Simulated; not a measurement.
# CH₄ClO₂V: a spread of methods and bases

How do the results and run time of CH₄ClO₂V respond when the settings are drawn wide?

Computed with an electronic-structure code, Gaussian basis. Level: the settings change from run to run.

### 1 The molecule

The geometry comes from an earlier relaxation with PBE0-D4 in a triple-zeta def2 set; it is a stationary point, not always the lowest conformer.

SMILES `[CH3][V](=[O])([OH])[Cl]`, 9 atoms, charge 0, spin multiplicity 1.

Atoms are counted from 1 here; the program's logs count them from 0.

Bond lengths: C1–V2 2.000 Å, C1–H6 1.091 Å, C1–H7 1.093 Å, C1–H8 1.092 Å, V2–O3 1.549 Å, V2–O4 1.755 Å, V2–Cl5 2.156 Å, O4–H9 0.964 Å. Angles: V2–C1–H6 109.2°, V2–C1–H7 107.0°, V2–C1–H8 108.5°, H6–C1–H7 110.2°, H6–C1–H8 111.1°, H7–C1–H8 110.7°, C1–V2–O3 103.6°, C1–V2–O4 105.8°, C1–V2–Cl5 107.0°, O3–V2–O4 109.3°, O3–V2–Cl5 114.0°, O4–V2–Cl5 116.1°, V2–O4–H9 119.3°.

### 2 rPW86-PBE/def2-TZVPP

The input, in.yaml:

```yaml
crystal:
  periodic: [false, false, false]
  atoms:
    - {symbol: C, position_ang: [-0.322216, -0.737146, -0.944478]}
    - {symbol: V, position_ang: [0.606058, 0.384585, 0.426425]}
    - {symbol: O, position_ang: [1.943435, -0.360617, 0.661936]}
    - {symbol: O, position_ang: [-0.377831, 0.280606, 1.876509]}
    - {symbol: Cl, position_ang: [0.838237, 2.352485, -0.422398]}
    - {symbol: H, position_ang: [-0.423861, -1.755467, -0.566847]}
    - {symbol: H, position_ang: [0.303269, -0.728369, -1.840461]}
    - {symbol: H, position_ang: [-1.299638, -0.294878, -1.150501]}
    - {symbol: H, position_ang: [-1.179052, 0.812501, 1.942814]}
basis:
  gaussian: {orbitals: def2-TZVPP}
hamiltonian: {xc: {name: rPW86-PBE}}
```

On the command line:

```console
dft run in.yaml --threads 4 --pin off --events-out ev --progress --plain --max-ram 10444MiB
```

Output:

```text
Functional definition: rPW86-PBE
  name "rPW86-PBE"
  cite "Murray, Lee & Langreth, J. Chem. Theory Comput. 5, 2754 (2009) doi:10.1021/ct900365q"
  cite "Perdew, Burke & Ernzerhof, Phys. Rev. Lett. 77, 3865 (1996) doi:10.1103/PhysRevLett.77.3865"
  parent pbe
  exchange = rpw86_x
  correlation = pbe_c
1452 factors; their error is unknown
mean field evaluation 1: about -43425.5657 eV, gradient 1.1e2 eV
mean field evaluation 2: about -43058.1923 eV, gradient 4.5e2 eV
mean field evaluation 4: about -43411.3245 eV, gradient 1.8e2 eV
mean field evaluation 8: about -43450.4421 eV, gradient 4.0e-1 eV
mean field -43450.44251719 eV, -1596.7743107391 hartree, gradient 1.1e-5 eV, S^2 0.000000; 0 other end points of the search recorded, 0 dependent functions left out
reference -43450.44263371 eV, -1596.7743150211 hartree; 33, 33 occupied and 222, 222 virtual orbitals, 1452 factors
Total energy: -43450.44263371 eV, -1596.7743150211 hartree
```

Wall time 4.9 s (4 threads of AMD EPYC 7B13, shared host); peak memory 0.46 GiB.

### 3 rPW86-PBE/def2-TZVPP

Set apart from the defaults: a grid of angular degree 23, relativity set to scalar.

in.yaml: that of step 2 with these lines changed.

```diff
@@ -13,3 +13,4 @@
 basis:
-  gaussian: {orbitals: def2-TZVPP}
-hamiltonian: {xc: {name: rPW86-PBE}}
+  gaussian: {orbitals: def2-TZVPP, final_grid: {core_spheres: 8, valence_spheres: 7, degree: 23}}
+hamiltonian: {xc: {name: rPW86-PBE}, pseudopotentials: {relativity: scalar}}
+output: {forces: true}
```

The command is unchanged.

Output:

```text
Functional definition: rPW86-PBE
  name "rPW86-PBE"
  cite "Murray, Lee & Langreth, J. Chem. Theory Comput. 5, 2754 (2009) doi:10.1021/ct900365q"
  cite "Perdew, Burke & Ernzerhof, Phys. Rev. Lett. 77, 3865 (1996) doi:10.1103/PhysRevLett.77.3865"
  parent pbe
  exchange = rpw86_x
  correlation = pbe_c
1452 factors; their error is unknown
mean field evaluation 1: about -43583.9840 eV, gradient 1.1e2 eV
mean field evaluation 2: about -43198.4213 eV, gradient 4.7e2 eV
mean field evaluation 4: about -43570.8343 eV, gradient 1.8e2 eV
mean field evaluation 8: about -43608.6340 eV, gradient 3.8e-1 eV
mean field -43608.63431435 eV, -1602.5877520584 hartree, gradient 2.6e-5 eV, S^2 0.000000; 0 other end points of the search recorded, 0 dependent functions left out
the calculation of the forces begins
reference -43608.63443539 eV, -1602.5877565063 hartree; 33, 33 occupied and 222, 222 virtual orbitals, 1452 factors
Total energy: -43608.63443539 eV, -1602.5877565063 hartree
Relativity: scalar
Atom 0 at    -0.322216    -0.737146    -0.944478 Å, force    -0.187699    -0.202176    -0.222707 eV/Å
Atom 1 at     0.606058     0.384585     0.426425 Å, force    -1.190241     1.003483    -0.704408 eV/Å
Atom 2 at     1.943435    -0.360617     0.661936 Å, force     1.929290    -1.060618     0.390956 eV/Å
Atom 3 at    -0.377831     0.280606     1.876509 Å, force    -0.191678    -0.304125     0.833787 eV/Å
Atom 4 at     0.838237     2.352485    -0.422398 Å, force     0.078599     0.469001    -0.182222 eV/Å
Atom 5 at    -0.423861    -1.755467    -0.566847 Å, force    -0.028207    -0.115335    -0.018594 eV/Å
Atom 6 at     0.303269    -0.728369    -1.840461 Å, force     0.040070    -0.028868    -0.096113 eV/Å
Atom 7 at    -1.299638    -0.294878    -1.150501 Å, force    -0.096811     0.008934    -0.038700 eV/Å
Atom 8 at    -1.179052     0.812501     1.942814 Å, force    -0.353324     0.229705     0.038002 eV/Å
Dipole moment:    -0.559751     0.053291    -0.066590 e Å
```

Wall time 2.8 s (4 threads of AMD EPYC 7B13, shared host); peak memory 0.39 GiB.

Largest force 2.236 eV/Å, dipole 2.72 D.

### 4 revPBE0/aug-cc-pVDZ

This run has charge +1, multiplicity 2, a grid of angular degree 23, D3(BJ) dispersion, high accuracy.

in.yaml: that of step 3 with these lines changed.

```diff
@@ -13,4 +13,7 @@
 basis:
-  gaussian: {orbitals: def2-TZVPP, final_grid: {core_spheres: 8, valence_spheres: 7, degree: 23}}
-hamiltonian: {xc: {name: rPW86-PBE}, pseudopotentials: {relativity: scalar}}
+  gaussian: {orbitals: aug-cc-pVDZ, final_grid: {core_spheres: 8, valence_spheres: 7, degree: 23}}
+total_charge: 1
+magnetization: {spin_polarized: true, initial_magnetization: 1}
+hamiltonian: {xc: {name: revPBE0}, dispersion: d3bj}
+accuracy: high
 output: {forces: true}
```

Same command.

Output:

```text
Functional definition: revPBE0
  name "revPBE0"
  cite "Zhang & Yang, Phys. Rev. Lett. 80, 890 (1998) doi:10.1103/PhysRevLett.80.890"
  cite "Adamo & Barone, J. Chem. Phys. 110, 6158 (1999) doi:10.1063/1.478522"
  cite "Perdew, Burke & Ernzerhof, Phys. Rev. Lett. 77, 3865 (1996) doi:10.1103/PhysRevLett.77.3865"
  parameter a = 0.25
  parameter kappa = 1.245
  parameter beta = 0.06672455060314922
  exchange = (1 - a)*pbe_x(kappa = kappa, mu = beta*pi^2/3) + a*exact_x
  correlation = pbe_c(beta = beta)
3833 factors; integrals over basis functions are off by at most 3.5e-9 eV
mean field evaluation 1: about -43361.2255 eV, gradient 8.4e1 eV
mean field evaluation 2: about -43067.9773 eV, gradient 2.7e2 eV
mean field evaluation 4: about -43370.3279 eV, gradient 8.6e1 eV
mean field evaluation 8: about -43392.5915 eV, gradient 8.0e0 eV
mean field evaluation 16: about -43393.0399 eV, gradient 2.5e-1 eV
mean field evaluation 32: about -43393.0456 eV, gradient 1.1e-3 eV
mean field evaluation 64: about -43392.8845 eV, gradient 9.8e-1 eV
mean field -43393.04560063 eV, -1594.6650129604 hartree, gradient 7.0e-8 eV, S^2 0.755161; 4 other end points of the search recorded, 0 dependent functions left out
the calculation of the forces begins
reference -43393.04561494 eV, -1594.6650134865 hartree; 33, 32 occupied and 158, 159 virtual orbitals, 3833 factors
Total energy: -43393.48947596 eV, -1594.6813250780 hartree
Atom 0 at    -0.322216    -0.737146    -0.944478 Å, force    -2.445448    -2.747482    -3.504326 eV/Å
Atom 1 at     0.606058     0.384585     0.426425 Å, force     1.602163     1.723770     2.133898 eV/Å
Atom 2 at     1.943435    -0.360617     0.661936 Å, force    -0.851855     0.553851     0.009739 eV/Å
Atom 3 at    -0.377831     0.280606     1.876509 Å, force     0.945806    -0.303393    -0.894525 eV/Å
Atom 4 at     0.838237     2.352485    -0.422398 Å, force    -0.057006    -0.841105     0.360515 eV/Å
Atom 5 at    -0.423861    -1.755467    -0.566847 Å, force     0.397482    -0.143675     1.023819 eV/Å
Atom 6 at     0.303269    -0.728369    -1.840461 Å, force     0.947577     0.619917     0.131468 eV/Å
Atom 7 at    -1.299638    -0.294878    -1.150501 Å, force    -0.172607     0.830611     0.578211 eV/Å
Atom 8 at    -1.179052     0.812501     1.942814 Å, force    -0.366110     0.307506     0.161201 eV/Å
Dipole moment:    -0.913085    -0.540728    -0.547548 e Å
```

It took 25 s on 4 threads of AMD EPYC 7B13, shared host; peak memory 1.5 GiB.

Largest force 5.080 eV/Å, ⟨S²⟩ 0.755.

### 5 B3LYP5/def2-mTZVPP

Set apart from the defaults: charge +1, multiplicity 2, a grid of angular degree 23.

in.yaml: that of step 4 with these lines changed.

```diff
@@ -13,7 +13,6 @@
 basis:
-  gaussian: {orbitals: aug-cc-pVDZ, final_grid: {core_spheres: 8, valence_spheres: 7, degree: 23}}
+  gaussian: {orbitals: def2-mTZVPP, final_grid: {core_spheres: 8, valence_spheres: 7, degree: 23}}
 total_charge: 1
 magnetization: {spin_polarized: true, initial_magnetization: 1}
-hamiltonian: {xc: {name: revPBE0}, dispersion: d3bj}
-accuracy: high
+hamiltonian: {xc: {name: B3LYP5}}
 output: {forces: true}
```

Same command.

Output:

```text
Functional definition: B3LYP5
  name "B3LYP5"
  cite "Stephens, Devlin, Chabalowski & Frisch, J. Phys. Chem. 98, 11623 (1994) doi:10.1021/j100096a001"
  cite "Becke, Phys. Rev. A 38, 3098 (1988) doi:10.1103/PhysRevA.38.3098"
  cite "Lee, Yang & Parr, Phys. Rev. B 37, 785 (1988) doi:10.1103/PhysRevB.37.785"
  cite "Vosko, Wilk & Nusair, Can. J. Phys. 58, 1200 (1980) doi:10.1139/p80-159"
  parameter a0 = 0.2
  parameter ax = 0.72
  parameter ac = 0.81
  exchange = (1 - a0 - ax)*slater_x + ax*b88_x + a0*exact_x
  correlation = (1 - ac)*vwn5_c + ac*lyp_c
1394 factors; integrals over basis functions are off by at most 1.2e-3 eV
mean field evaluation 1: about -43363.2475 eV, gradient 9.1e1 eV
mean field evaluation 2: about -42966.4931 eV, gradient 3.3e2 eV
mean field evaluation 4: about -43369.6889 eV, gradient 9.4e1 eV
mean field evaluation 8: about -43395.6286 eV, gradient 4.7e0 eV
mean field evaluation 16: about -43395.8047 eV, gradient 2.3e-1 eV
mean field evaluation 32: about -43395.8060 eV, gradient 1.1e-4 eV
mean field evaluation 64: about -43395.7355 eV, gradient 5.1e-1 eV
mean field -43395.80596970 eV, -1594.7664546526 hartree, gradient 1.0e-6 eV, S^2 0.757117; 8 other end points of the search recorded, 0 dependent functions left out
the calculation of the forces begins
reference -43395.80621457 eV, -1594.7664636514 hartree; 33, 32 occupied and 114, 115 virtual orbitals, 1394 factors
Total energy: -43395.80621457 eV, -1594.7664636514 hartree
Atom 0 at    -0.322216    -0.737146    -0.944478 Å, force    -2.401524    -2.479582    -3.266148 eV/Å
Atom 1 at     0.606058     0.384585     0.426425 Å, force     0.675051     1.724174     1.531834 eV/Å
Atom 2 at     1.943435    -0.360617     0.661936 Å, force     0.324108    -0.047987     0.290136 eV/Å
Atom 3 at    -0.377831     0.280606     1.876509 Å, force     0.796668    -0.367982    -0.561270 eV/Å
Atom 4 at     0.838237     2.352485    -0.422398 Å, force     0.014070    -0.336799     0.172449 eV/Å
Atom 5 at    -0.423861    -1.755467    -0.566847 Å, force     0.352621     0.004353     0.872083 eV/Å
Atom 6 at     0.303269    -0.728369    -1.840461 Å, force     0.762550     0.553550     0.224960 eV/Å
Atom 7 at    -1.299638    -0.294878    -1.150501 Å, force    -0.010877     0.589523     0.492174 eV/Å
Atom 8 at    -1.179052     0.812501     1.942814 Å, force    -0.512668     0.360748     0.243782 eV/Å
Dipole moment:    -0.860147    -0.428573    -0.518747 e Å
```

It took 13 s on 4 threads of AMD EPYC 7B13, shared host; peak memory 0.52 GiB.

Largest force 4.752 eV/Å, ⟨S²⟩ 0.757.

### 6 PBEsol/cc-pVDZ

Options: atoms shaken by 0.15 Å, a grid of angular degree 11, D4 dispersion, high accuracy.

The input, in.yaml:

```yaml
crystal:
  periodic: [false, false, false]
  atoms:
    - {symbol: C, position_ang: [-0.217324, -0.820787, -0.875434]}
    - {symbol: V, position_ang: [0.696837, 0.399381, 0.456617]}
    - {symbol: O, position_ang: [1.943853, -0.423329, 0.463507]}
    - {symbol: O, position_ang: [-0.375265, 0.104570, 1.927865]}
    - {symbol: Cl, position_ang: [0.868050, 2.276555, -0.499083]}
    - {symbol: H, position_ang: [-0.404732, -1.963431, -0.259844]}
    - {symbol: H, position_ang: [0.106656, -0.942530, -2.020308]}
    - {symbol: H, position_ang: [-1.435942, -0.377211, -1.262482]}
    - {symbol: H, position_ang: [-1.164477, 0.722311, 1.950281]}
basis:
  gaussian: {orbitals: cc-pVDZ, final_grid: {core_spheres: 5, valence_spheres: 4, degree: 11}}
hamiltonian: {xc: {name: PBEsol}, dispersion: d4}
accuracy: high
```

Launched as before.

Output:

```text
Functional definition: PBEsol
  name "PBEsol"
  cite "Perdew et al., Phys. Rev. Lett. 100, 136406 (2008) doi:10.1103/PhysRevLett.100.136406"
  cite "Perdew, Burke & Ernzerhof, Phys. Rev. Lett. 77, 3865 (1996) doi:10.1103/PhysRevLett.77.3865"
  parent pbesol
  exchange = pbesol_x
  correlation = pbesol_c
2968 factors; integrals over basis functions are off by at most 4.2e-9 eV
mean field evaluation 1: about -43314.3167 eV, gradient 8.4e1 eV
mean field evaluation 2: about -43172.1238 eV, gradient 2.6e2 eV
mean field evaluation 4: about -43310.1856 eV, gradient 1.2e2 eV
mean field evaluation 8: about -43329.6947 eV, gradient 5.3e-1 eV
mean field evaluation 16: about -43329.6956 eV, gradient 1.2e-8 eV
mean field -43329.69557843 eV, -1592.3369425848 hartree, gradient 1.2e-8 eV, S^2 0.000000; 0 other end points of the search recorded, 0 dependent functions left out
reference -43329.69558550 eV, -1592.3369428446 hartree; 33, 33 occupied and 90, 90 virtual orbitals, 2968 factors
Total energy: -43329.76677361 eV, -1592.3395589593 hartree
```

Wall time 3.8 s (4 threads of AMD EPYC 7B13, shared host); peak memory 0.42 GiB.

[end of part 1 of 2]
